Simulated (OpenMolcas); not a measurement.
**Dy³⁺ among point charges: CASSCF levels and susceptibility**

How does a field of 6 point charges split the states of Dy³⁺, and what χT follows?

Program: OpenMolcas 26.06. Level of theory: state-averaged CASSCF, spin-orbit coupling by RASSI with atomic mean-field integrals. These are calculated values, not measurements, unless marked.

**1. Starting point**

```
Species                           : Dy³⁺ (dysprosium, Z = 66, 63 electrons)
Basis                             : ANO-RCC-VDZP [7s6p4d2f1g], 68 functions
Scalar Hamiltonian                : DKH2, point nucleus
Inactive shells                   : 1s 2s 2p 3s 3p 3d 4s 4p 4d 5s 5p
Active space                      : 9 electrons in 7 orbitals (4f)
Some configurations of this space : 4f⁹
Orbitals                          : optimised for the highest spin of each parity, averaged over all roots
```

Outer shells as boxes (Hund's rule):

4f9
```
4f [↑↓][↑↓][↑ ][↑ ][↑ ][↑ ][↑ ]
```

The ion sits among 6 point charges of -0.5 e arranged as a trigonal antiprism (D3d), 2.33 Å from the ion, with a polar angle of 49.8° against the regular 54.74°.

Each step is its own input file, run in one work folder so that later steps find the files of earlier ones. Labels, J, g values, rates, χT and fits are worked out afterwards by a script from the matrices that RASSI stores. The input lists half of the charges; inversion (Group=XYZ) makes the rest.

**2. GATEWAY and SEWARD: basis and integrals**

a.inp reads:

```
&GATEWAY
Coord
1

Dy 0.0 0.0 0.0
Basis=ANO-RCC-VDZP
Group=XYZ
NoMove
AngMom=0.0 0.0 0.0
AMFI
XField
3 Angstrom 0
0.000000 1.779892 1.503624 -0.500000
1.541431 -0.889946 1.503624 -0.500000
1.541431 0.889946 -1.503624 -0.500000
&SEWARD
```

Started as:

```console
$ OMP_NUM_THREADS=1 MOLCAS_MEM=2252 MOLCAS_PROJECT=a pymolcas a.inp > a.log
```

Output:

```text
Basis set label: DY.ANO-RCC...7S6P4D2F1G.

      Electronic valence basis set:
      ------------------
      Associated Effective Charge  66.000000 au
      Associated Actual Charge     66.000000 au
      Nuclear Model: Point charge

      Shell  nPrim  nBasis  Cartesian Spherical Contaminant
         s      25       7        X
         p      22       6        X
         d      15       4                 X
         f      11       2                 X
         g       4       1                 X
                  Relativistic Douglas-Kroll-Hess integrals:
                    - DKH order of Hamiltonian: 2
                    - DKH order of Properties : 0
                  Atomic mean-field integrals
```

**3. Reference wave functions, sextets of odd parity, 21 roots**

a.inp reads:

```
&RASSCF
FileOrb=start.orb
Symmetry=2
Spin=6
nActEl=9 0 0
Inactive=15 12
Ras2=0 7
CIRoot=21 21 1
SDav=21
CIMx=300
Iter=120 100
PrWF=0.3
OrbListing=Nothing
MaxOrb=0
>>> COPY $Project.JobIph JOB001
```

start.orb holds the contracted functions of the basis, ordered by shell, or the orbitals of the step before.

Output, cut to the lines that bear on the results:

```text
[...]
      Number of active orbitals                  7
[...]
      Spin quantum number                      2.5
[...]
      Active orbitals                            0   7
[...]
      Number of CSFs                            21
      Number of root(s) required                21
[...]
      Convergence after 37 iterations
[...]
      Natural orbitals and occupation numbers for root  1
      sym 2:   1.507012   1.507012   1.000000   1.492919   1.000069   1.492919   1.000069
      Natural orbitals and occupation numbers for root  2
      sym 2:   1.507012   1.492919   1.000069   1.492919   1.000069   1.507012   1.000000
      Natural orbitals and occupation numbers for root  3
      sym 2:   1.483851   1.000000   1.483851   1.000479   1.515670   1.000479   1.515670
::    RASSCF root number  1 Total energy: -12147.11707493
::    RASSCF root number  2 Total energy: -12147.11707493
::    RASSCF root number  3 Total energy: -12147.11694100
[...]
::    RASSCF root number 18 Total energy: -12147.08198063
::    RASSCF root number 19 Total energy: -12146.95886731
::    RASSCF root number 20 Total energy: -12146.95719302
::    RASSCF root number 21 Total energy: -12146.95719302
```

**4. Reference wave functions, quartets of odd parity, 162 roots**

a.inp reads:

```
&RASSCF
FileOrb=start.orb
Symmetry=2
Spin=4
nActEl=9 0 0
Inactive=15 12
Ras2=0 7
CIRoot=162 162 1
SDav=224
CIMx=300
Iter=120 100
PrWF=0.3
OrbListing=Nothing
MaxOrb=0
CIOnly
>>> COPY $Project.JobIph JOB002
```

Output, cut to the lines that bear on the results:

```text
[...]
      Number of active orbitals                  7
[...]
      Spin quantum number                      1.5
[...]
      Active orbitals                            0   7
[...]
      Number of CSFs                           224
      Number of root(s) required               162
[...]
      Natural orbitals and occupation numbers for root  1
      sym 2:   1.286611   1.160528   1.283031   1.439840   1.275947   1.155477   1.398567
      Natural orbitals and occupation numbers for root  2
      sym 2:   1.398567   1.155466   1.286684   1.439839   1.276004   1.160540   1.282899
      Natural orbitals and occupation numbers for root  3
      sym 2:   1.391229   1.418754   1.418762   1.374266   1.042655   1.177159   1.177174
::    RASSCF root number  1 Total energy: -12147.00376220
::    RASSCF root number  2 Total energy: -12147.00376220
::    RASSCF root number  3 Total energy: -12147.00375452
[...]
::    RASSCF root number 27 Total energy: -12147.00165918
::    RASSCF root number 28 Total energy: -12147.00164401
::    RASSCF root number 29 Total energy: -12147.00164401
::    RASSCF root number 30 Total energy: -12147.00158702
```

CIOnly: the orbitals of an earlier block are kept, and only the CI is solved.

**5. Reference wave functions, doublets of odd parity, 162 roots**

a.inp reads:

```
&RASSCF
FileOrb=start.orb
Symmetry=2
Spin=2
nActEl=9 0 0
Inactive=15 12
Ras2=0 7
CIRoot=162 162 1
SDav=490
CIMx=300
Iter=120 100
PrWF=0.3
OrbListing=Nothing
MaxOrb=0
CIOnly
>>> COPY $Project.JobIph JOB003
```

Output, cut to the lines that bear on the results:

```text
[...]
      Number of active orbitals                  7
[...]
      Spin quantum number                      0.5
[...]
      Active orbitals                            0   7
[...]
      Number of CSFs                           490
      Number of root(s) required               162
[...]
      Natural orbitals and occupation numbers for root  1
      sym 2:   1.403894   1.092078   1.393323   1.435707   1.237982   1.091269   1.345748
      Natural orbitals and occupation numbers for root  2
      sym 2:   1.345693   1.091340   1.392968   1.435589   1.238017   1.091998   1.404395
      Natural orbitals and occupation numbers for root  3
      sym 2:   1.208617   1.140354   1.298539   1.498487   1.298537   1.140341   1.415125
::    RASSCF root number  1 Total energy: -12146.94700033
::    RASSCF root number  2 Total energy: -12146.94700033
::    RASSCF root number  3 Total energy: -12146.94699807
[...]
::    RASSCF root number 27 Total energy: -12146.93898497
::    RASSCF root number 28 Total energy: -12146.93888760
::    RASSCF root number 29 Total energy: -12146.93888760
::    RASSCF root number 30 Total energy: -12146.93879687
```

CIOnly: the orbitals of an earlier block are kept, and only the CI is solved.

**6. RASSI: spin-orbit coupling between the states**

a.inp reads:

```
&RASSI
NrOfJobIphs=3 21 108 40
1 2 3 4 5 6 7 8 9 10 11 12 13 14 15 16 17 18 19 20 21
1 2 3 4 5 6 7 8 9 10 11 12 13 14 15 16 17 18 19 20 21 22 23 24 25 26 27
28 29 30 31 32 33 34 35 36 37 38 39 40 41 42 43 44 45 46 47 48 49 50 51
52 53 54 55 56 57 58 59 60 61 62 63 64 65 66 67 68 69 70 71 72 73 74 75
76 77 78 79 80 81 82 83 84 85 86 87 88 89 90 91 92 93 94 95 96 97 98 99
100 101 102 103 104 105 106 107 108
1 2 3 4 5 6 7 8 9 10 11 12 13 14 15 16 17 18 19 20 21 22 23 24 25 26 27
28 29 30 31 32 33 34 35 36 37 38 39 40
IphNames
JOB001
JOB002
JOB003
EJob
SpinOrbit
DIPRint=1.0
SOCoupling=1000.0
Subsets=2
Property=9
'ANGMOM' 1 'ANGMOM' 2 'ANGMOM' 3 'MLTPL  1' 1 'MLTPL  1' 2 'MLTPL  1' 3
'AMFI' 1 'AMFI' 2 'AMFI' 3
SOProperty=3
'ANGMOM' 1 'ANGMOM' 2 'ANGMOM' 3
```

Output:

```text
SPIN-FREE ENERGIES:
  (Shifted by EMIN (a.u.) =     -12147.1170749255)

 SF State       Relative EMIN(au)   Rel lowest level(eV)    D:o, cm**(-1)      L_eff

     1             0.0000000000        0.0000000000              0.0000         5.0
     2             0.0000000000        0.0000000000              0.0000         5.0
     3             0.0001339252        0.0036442896             29.3932         5.0
     4             0.0001339252        0.0036442896             29.3932         5.0
     5             0.0004771396        0.0129836298            104.7200         5.0
     6             0.0006117150        0.0166456134            134.2559         5.0
     7             0.0010368201        0.0282133122            227.5557         5.0
     8             0.0010368201        0.0282133122            227.5557         5.0
     9             0.0014250477        0.0387775244            312.7618         5.0
    10             0.0014250488        0.0387775541            312.7621         5.0
    11             0.0015710266        0.0427498125            344.8005         5.0
    12             0.0345020904        0.9388497089           7572.3336         3.0
    13             0.0345020911        0.9388497260           7572.3337         3.0
    14             0.0345302664        0.9396164156           7578.5175         3.0
    15             0.0346755009        0.9435684489           7610.3928         3.0
    16             0.0346755016        0.9435684667           7610.3929         3.0
    17             0.0350257911        0.9531003306           7687.2726         3.0
    18             0.0350942952        0.9549644206           7702.3075         3.0
    22             0.1133127288        3.0833964297          24869.2694         6.0
    23             0.1133127288        3.0833964297          24869.2694         6.0
    24             0.1133204016        3.0836052185          24870.9534         6.0
    25             0.1133232618        3.0836830470          24871.5811         6.0
    26             0.1134513967        3.0871697758          24899.7035         6.0
    27             0.1134513967        3.0871697758          24899.7035         6.0
    28             0.1136755910        3.0932704121          24948.9084         6.0
    29             0.1137176788        3.0944156818          24958.1456         6.0
    30             0.1138985272        3.0993368159          24997.8373         6.0
    31             0.1138985272        3.0993368159          24997.8373         6.0
    32             0.1140526417        3.1035304852          25031.6615         6.0
    33             0.1140526417        3.1035304852          25031.6615         6.0
    34             0.1141219487        3.1054164266          25046.8726         6.0
    35             0.1147971474        3.1237895169          25195.0616         3.1
    36             0.1148129272        3.1242189085          25198.5249         3.2
    37             0.1148129272        3.1242189085          25198.5249         3.2
    38             0.1150101895        3.1295866885          25241.8189         3.5
    39             0.1150583482        3.1308971534          25252.3886         3.6
    40             0.1150583482        3.1308971534          25252.3886         3.6
    41             0.1151359929        3.1330099745          25269.4296         9.0
    42             0.1151458566        3.1332783787          25271.5944         8.8
    43             0.1151458571        3.1332783919          25271.5945         8.8
Eigenvalues of complex Hamiltonian:
   -----------------------------------
  (Shifted by EMIN (a.u.) =     -12147.1170749255)

 SO State       Relative EMIN(au)   Rel lowest level(eV)    D:o, cm**(-1)     J-value

     1            -0.0292586139        0.0000000000              0.0000         2.4
     2            -0.0292586139        0.0000000000              0.0000         2.4
     3            -0.0291659103        0.0025225931             20.3461         4.3
     4            -0.0291659103        0.0025225931             20.3461         4.3
     5            -0.0289689809        0.0078813155             63.5671         5.4
     6            -0.0289689809        0.0078813155             63.5671         5.4
     7            -0.0287099581        0.0149296865            120.4160         6.1
     8            -0.0287099581        0.0149296865            120.4160         6.1
     9            -0.0284366952        0.0223655484            180.3903         6.7
    10            -0.0284366952        0.0223655484            180.3903         6.7
    11            -0.0281736417        0.0295235994            238.1239         7.0
    12            -0.0281736417        0.0295235994            238.1239         7.0
    13            -0.0279851670        0.0346522554            279.4893         7.3
    14            -0.0279851670        0.0346522554            279.4893         7.3
    15            -0.0278823227        0.0374507930            302.0610         7.4
    16            -0.0278823227        0.0374507930            302.0610         7.4
    17            -0.0129995184        0.4424325272           3568.4590         2.1
    18            -0.0129995184        0.4424325272           3568.4590         2.1
    19            -0.0127772260        0.4484814123           3617.2465         3.9
    20            -0.0127772260        0.4484814123           3617.2465         3.9
    21            -0.0125358636        0.4550492177           3670.2195         4.9
    22            -0.0125358636        0.4550492177           3670.2195         4.9
    23            -0.0123030923        0.4613832470           3721.3069         5.6
    24            -0.0123030923        0.4613832470           3721.3069         5.6
    25            -0.0121083792        0.4666816618           3764.0414         6.0
    26            -0.0121083792        0.4666816618           3764.0414         6.0
    27            -0.0119674159        0.4705174692           3794.9793         6.3
    28            -0.0119674159        0.4705174692           3794.9793         6.3
    29            -0.0118929038        0.4725450461           3811.3328         6.5
    30            -0.0118929038        0.4725450461           3811.3328         6.5
    31            -0.0012807840        0.7613155350           6140.4239         1.9
    32            -0.0012807840        0.7613155350           6140.4239         1.9
    33            -0.0009478730        0.7703745059           6213.4894         3.5
    34            -0.0009478730        0.7703745059           6213.4894         3.5
    35            -0.0006985630        0.7771585771           6268.2066         4.4
    36            -0.0006985630        0.7771585771           6268.2066         4.4
    37            -0.0005219339        0.7819648981           6306.9722         5.0
    38            -0.0005219339        0.7819648981           6306.9722         5.0
    39            -0.0004060768        0.7851175310           6332.3999         5.3
    40            -0.0004060768        0.7851175310           6332.3999         5.3
    41            -0.0003474442        0.7867130046           6345.2683         5.5
Weights of the five most important spin-orbit-free states for each spin-orbit state.

 SO State  Total energy (au)           Spin-free states, spin, and weights
 -------------------------------------------------------------------------------------------------------
    1        -0.029259       2 2.5  0.4676    1 2.5  0.4676   25 1.5  0.0231   24 1.5  0.0228    5 2.5  0.0032
    2        -0.029259       2 2.5  0.4676    1 2.5  0.4676   25 1.5  0.0231   24 1.5  0.0228    5 2.5  0.0032
    3        -0.029166       4 2.5  0.3045    3 2.5  0.3045    2 2.5  0.1613    1 2.5  0.1613   22 1.5  0.0190
    4        -0.029166       4 2.5  0.3045    3 2.5  0.3045    2 2.5  0.1613    1 2.5  0.1613   22 1.5  0.0190
    5        -0.028969       3 2.5  0.2273    4 2.5  0.2273    6 2.5  0.1914    5 2.5  0.1906    1 2.5  0.0498
    6        -0.028969       3 2.5  0.2273    4 2.5  0.2273    6 2.5  0.1914    5 2.5  0.1906    1 2.5  0.0498
    7        -0.028710       5 2.5  0.2346    6 2.5  0.2169    7 2.5  0.1178    8 2.5  0.1178    3 2.5  0.1123
    8        -0.028710       5 2.5  0.2346    6 2.5  0.2169    7 2.5  0.1178    8 2.5  0.1178    3 2.5  0.1123
    9        -0.028437       8 2.5  0.1943    7 2.5  0.1943    5 2.5  0.1937    6 2.5  0.1235    9 2.5  0.0727
   10        -0.028437       8 2.5  0.1943    7 2.5  0.1943    5 2.5  0.1937    6 2.5  0.1235    9 2.5  0.0727
   11        -0.028174       7 2.5  0.1870    8 2.5  0.1870    9 2.5  0.1554   10 2.5  0.1554    6 2.5  0.1119
   12        -0.028174       7 2.5  0.1870    8 2.5  0.1870    9 2.5  0.1554   10 2.5  0.1554    6 2.5  0.1119
```

These steps: 81 s of run time, 1 thread, shared host.

States without spin-orbit coupling:

```
state  degeneracy  E (cm-1)  free-ion L (%)
   6E           2         0         H (100)
   6E           2        29         H (100)
  6A2           1       105         H (100)
  6A1           1       134         H (100)
   6E           2       228         H (100)
   6E           2       313         H (100)
  6A2           1       345         H (100)
   6E           2      7572         F (100)
  6A2           1      7579         F (100)
   6E           2      7610         F (100)
  6A1           1      7687         F (100)
  6A2           1      7702         F (100)
   4E           2     24869         I (100)
  4A1           1     24871          I (99)
  4A2           1     24872          I (99)
   4E           2     24900         I (100)
  4A1           1     24949         I (100)
  4A2           1     24958          I (99)
   4E           2     24998          I (97)
   4E           2     25032          I (96)
  4A1           1     25047          I (98)
  4A2           1     25195          F (98)
   4E           2     25199          F (95)
  4A1           1     25242          F (93)
```

With spin-orbit coupling:

```
E (cm-1)  Degeneracy  Label  2S+1     J  abs mJ (%)                 g
     0.0           2   E3/2     6  7.50   15/2 (99)   0.00 0.00 19.79
    20.3           2   E1/2     6  7.50   13/2 (97)   0.03 0.03 17.02
    63.6           2   E1/2     6  7.50   11/2 (96)   0.02 0.02 14.24
   120.4           2   E3/2     6  7.50    9/2 (93)   0.00 0.00 11.57
   180.4           2   E1/2     6  7.50    7/2 (89)    2.70 2.70 8.67
   238.1           2   E1/2     6  7.50    5/2 (89)    2.61 2.61 6.07
   279.5           2   E3/2     6  7.50    3/2 (95)    0.00 0.00 4.36
   302.1           2   E1/2     6  7.50    1/2 (88)  1.26 10.50 10.50
    3568           2   E1/2     6  6.50   13/2 (99)   0.00 0.00 16.58
    3617           2   E1/2     6  6.50   11/2 (99)   0.00 0.00 13.99
    3670           2   E3/2     6  6.50    9/2 (99)   0.00 0.00 11.39
    3721           2   E1/2     6  6.50    7/2 (98)    0.10 0.10 8.83
    3764           2   E1/2     6  6.50    5/2 (98)    0.07 0.07 6.28
    3795           2   E3/2     6  6.50    3/2 (99)    0.00 0.00 3.84
    3811           2   E1/2     6  6.50    1/2 (98)    1.25 8.89 8.89
    6140           2   E1/2     6  5.50  11/2 (100)   0.00 0.00 13.26
    6213           2   E3/2     6  5.50   9/2 (100)   0.00 0.00 10.82
    6268           2   E1/2     6  5.50    7/2 (99)    0.18 0.18 8.32
    6307           2   E1/2     6  5.50    5/2 (99)    0.20 0.20 5.85
    6332           2   E3/2     6  5.50   3/2 (100)    0.00 0.00 3.54
    6345           2   E1/2     6  5.50    1/2 (98)    1.14 7.14 7.14
    8131           2   E3/2     6  4.50   9/2 (100)    0.00 0.00 9.75
    8212           2   E1/2     6  4.50    7/2 (99)    0.10 0.10 7.47
    8259           2   E1/2     6  4.50    5/2 (97)    0.16 0.16 5.08
```

The table of states holds 24 of 107 computed; the rest, higher up, is left out. Principal g values are given for doublets only; a zero marks a field direction without first-order Zeeman splitting.

Powder χT (cm³ K/mol): 12.48 at 2 K, 12.82 at 5 K, 13.20 at 10 K, 13.46 at 20 K, 13.71 at 50 K, 13.87 at 100 K, 13.95 at 150 K, 13.99 at 200 K, 14.01 at 250 K, 14.03 at 300 K.

Orbitals of the lowest block (energies include the constant potential of the surroundings):

```
shell     space  energy (hartree)  mean occupation  ⟨r²⟩ (bohr²)
   1s  inactive        -1984.2854            2.000      0.000576
   2s  inactive         -335.5957            2.000       0.00943
   2p  inactive         -298.4072            6.000       0.00764
   3s  inactive          -77.0781            2.000        0.0624
   3p  inactive          -65.3570            6.000        0.0626
   3d  inactive          -49.9033           10.000        0.0527
   4s  inactive          -16.6057            2.000         0.317
   4p  inactive          -12.6303            6.000         0.357
   4d  inactive           -7.0174           10.000         0.432
   4f      RAS2                              9.000         0.790
   5s  inactive           -2.6148            2.000          1.91
   5p  inactive           -1.5370            6.000          2.53
```

**7. What came out**

```
                                            quantity                               value
                                              method                              CASSCF
                              spin-free ground state      6E, 2-fold in its orbital part
first state of the same spin within the active space                     6E at 29.4 cm⁻¹
                                        lowest level  2-fold E3/2, g = 0.00, 0.00, 19.79
                                          next level                           20.3 cm⁻¹
                                         χT at 300 K                     14.03 cm³ K/mol
                           effective moment at 300 K                            10.59 μB
```

What this shows: The spin-free ground state (6E) comes to 100 % from free-ion H terms and keeps the highest spin of the shell. The quartets, doublets rest on orbitals optimised for another spin in at least one step, which raises them against the optimised states. Not all states of the active space went into the spin-orbit step. High states of lower spin are left out of the spin-orbit mixing, and CASSCF puts spin-flip levels too high. Point charges carry no covalency, so the field is a model and not that of real ligands.

Time and hardware: the OpenMolcas run behind this took 81 s (wall time) on one thread (processor not recorded).
